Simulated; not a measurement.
# ZrNH₃+ (doublet): correlated methods under varied settings

Aim: run ZrNH₃+ (doublet) at one geometry under a spread of methods and options, and see what each costs and gives.

The runs use an electronic-structure code, Gaussian basis; the settings change from run to run.

13 further runs of the same task are left out: 6 that didn't finish, 7 set aside as unsound or not needed. Runs told in other sessions of the task aren't counted.

## 1. The system

The geometry is a PBE0/def2-TZVP stationary point (not a proven minimum) of the parent state, kept for this charge and spin. No spin-orbit coupling is included. Elements past krypton take def2 core potentials.

5 atoms, charge 1, spin multiplicity 2.

Atoms are counted from 1 here; the program's logs count them from 0.

Bond lengths: Zr1–N2 2.292 Å, N2–H3 1.021 Å, N2–H4 1.021 Å, N2–H5 1.021 Å. Angles: Zr1–N2–H3 112.7°, Zr1–N2–H4 112.7°, Zr1–N2–H5 112.7°, H3–N2–H4 106.0°, H3–N2–H5 106.0°, H4–N2–H5 106.0°.

## 2. CISD/def2-SVPD

File in.yaml:

```yaml
crystal:
  periodic: [false, false, false]
  atoms:
    - {symbol: Zr, position_ang: [-0.371597, 0.002609, 0.002009]}
    - {symbol: N, position_ang: [1.920403, -0.013484, -0.010381]}
    - {symbol: H, position_ang: [2.308382, -0.957879, -0.008130]}
    - {symbol: H, position_ang: [2.322699, 0.458324, 0.800772]}
    - {symbol: H, position_ang: [2.313830, 0.450791, -0.830185]}
basis:
  gaussian: {orbitals: def2-SVPD}
total_charge: 1
magnetization: {spin_polarized: false, initial_magnetization: 1}
correlation: {active_space: {ras: {orbitals: [5, 1, 67], electrons: 11, max_holes: 2, max_particles: 2}, fixed_orbitals: true}}
scf: {lower_state_search: off}
```

Run with:

```
$ dft run in.yaml --threads 1 --pin off --events-out ev --progress --plain --max-ram 2393MiB
```

What it wrote:

```text
Functional definition: HF
  name "HF"
  cite "Fock, Z. Phys. 61, 126 (1930) doi:10.1007/BF01340294"
  parent pbe
  exchange = exact_x
  correlation = 0
these checks for a lower state are left out or cut short: stability, starts, cluster_reference, orbital_swaps, neighbouring_geometries, increment
750 factors; integrals over basis functions are off by at most 1.1e-3 eV
mean field evaluation 1: about -2778.2023 eV, gradient 5.5e1 eV
mean field evaluation 2: about -2778.2038 eV, gradient 5.5e1 eV
mean field evaluation 4: about -2786.1507 eV, gradient 3.6e0 eV
mean field evaluation 8: about -2786.4396 eV, gradient 3.1e-1 eV
mean field evaluation 16: about -2786.4461 eV, gradient 4.6e-2 eV
mean field evaluation 32: about -2786.5939 eV, gradient 2.4e-6 eV
mean field -2786.59388704 eV, -102.4054365276 hartree, gradient 3.6e-6 eV, S^2 0.750000; 0 other end points of the search recorded, 0 dependent functions left out
reference -2786.59388704 eV, -102.4054365276 hartree; 11, 10 occupied and 67, 68 virtual orbitals, 750 factors
state -2793.11482424 eV, -102.6450765494 hartree
Total energy: -2793.11482424 eV, -102.6450765494 hartree
Checks for a lower state left out: stability, starts, cluster_reference, orbital_swaps, neighbouring_geometries, increment
```

Wall time 28 s (1 thread of Arm Neoverse V2, shared host); peak memory 0.29 GiB.

From the report: 148,916 determinants.

## 3. CISD/def2-SVP

in.yaml, as its differences from that of step 2:

```diff
@@ -9,6 +9,6 @@
 basis:
-  gaussian: {orbitals: def2-SVPD}
+  gaussian: {orbitals: def2-SVP}
 total_charge: 1
 magnetization: {spin_polarized: false, initial_magnetization: 1}
-correlation: {active_space: {ras: {orbitals: [5, 1, 67], electrons: 11, max_holes: 2, max_particles: 2}, fixed_orbitals: true}}
-scf: {lower_state_search: off}
+correlation: {active_space: {ras: {orbitals: [5, 1, 49], electrons: 11, max_holes: 2, max_particles: 2}, fixed_orbitals: true}}
+accuracy: high
```

Launched as before.

What it wrote, shortened:

```text
Functional definition: HF
  name "HF"
  cite "Fock, Z. Phys. 61, 126 (1930) doi:10.1007/BF01340294"
  parent pbe
[...]
1363 factors; integrals over basis functions are off by at most 3.2e-9 eV
[...]
mean field -2786.51355131 eV, -102.4024842440 hartree, gradient 2.1e-10 eV, S^2 0.750000; 19 other end points of the search recorded, 0 dependent functions left out
reference -2786.51355131 eV, -102.4024842440 hartree; 11, 10 occupied and 49, 50 virtual orbitals, 1363 factors
state -2792.78302105 eV, -102.6328830073 hartree
Total energy: -2792.78302105 eV, -102.6328830073 hartree
```

Run time: 35 s. Hardware: 1 thread of Arm Neoverse V2, shared host.

From the report: 157,345 determinants.

## 4. CISD/def2-mTZVP

in.yaml, as its differences from that of step 3:

```diff
@@ -9,6 +9,7 @@
 basis:
-  gaussian: {orbitals: def2-SVP}
+  gaussian: {orbitals: def2-mTZVP}
 total_charge: 1
 magnetization: {spin_polarized: false, initial_magnetization: 1}
-correlation: {active_space: {ras: {orbitals: [5, 1, 49], electrons: 11, max_holes: 2, max_particles: 2}, fixed_orbitals: true}}
-accuracy: high
+correlation: {active_space: {ras: {orbitals: [10, 1, 50], electrons: 21, max_holes: 2, max_particles: 2}, fixed_orbitals: true}}
+scf: {lower_state_search: light}
+output: {forces: true}
```

The command is unchanged.

What it wrote, shortened:

```text
Functional definition: HF
  name "HF"
  cite "Fock, Z. Phys. 61, 126 (1930) doi:10.1007/BF01340294"
  parent pbe
[...]
653 factors; integrals over basis functions are off by at most 9.9e-4 eV
[...]
mean field -2788.28506651 eV, -102.4675862269 hartree, gradient 2.1e-10 eV, S^2 0.750000; 22 other end points of the search recorded, 0 dependent functions left out
reference -2788.28506651 eV, -102.4675862269 hartree; 11, 10 occupied and 50, 51 virtual orbitals, 653 factors
state -2798.15660810 eV, -102.8303586890 hartree
[...]
WARN: the results are in doubt because the forces break the atoms' symmetry
Total energy: -2798.15660810 eV, -102.8303586890 hartree
Atom 0 at    -0.371597     0.002609     0.002009 Å, force     0.347332    -0.004659    -0.005685 eV/Å
Atom 1 at     1.920403    -0.013484    -0.010381 Å, force    -0.331368     0.002395     0.001917 eV/Å
Atom 2 at     2.308382    -0.957879    -0.008130 Å, force    -0.009445     0.005222     0.004308 eV/Å
Atom 3 at     2.322699     0.458324     0.800772 Å, force     0.002943    -0.004196    -0.007168 eV/Å
Atom 4 at     2.313830     0.450791    -0.830185 Å, force    -0.009463     0.001238     0.006629 eV/Å
Dipole moment:     0.577263    -0.003535    -0.002233 e Å
In doubt: the forces break the atoms' symmetry
```

Wall time 3.9 min (1 thread of Arm Neoverse V2, shared host); peak memory 0.83 GiB.

From the report: 641,311 determinants. Mind the lines of doubt at the end of the log.

## 5. All runs side by side

 † marks a result that the program doubts.

```
            level         correlated  functions  energy (eV)     time
   CISD/def2-SVPD  outside noble gas         78   -2793.1148     28 s
    CISD/def2-SVP  outside noble gas         60   -2792.7830     35 s
CISD/def2-mTZVP †                all         61   -2798.1566  3.9 min
```

## 6. Summary of results

| quantity | value |
| --- | --- |
| runs | 3 |
| quickest | CISD/def2-SVPD, 28 s |
| slowest | CISD/def2-mTZVP †, 3.9 min |

In words: Total energies in different bases, with other cores or another treatment of relativity can't be set against each other. CISD/def2-mTZVP † took 9 times as long as CISD/def2-SVPD; the jobs differ in more than the method.
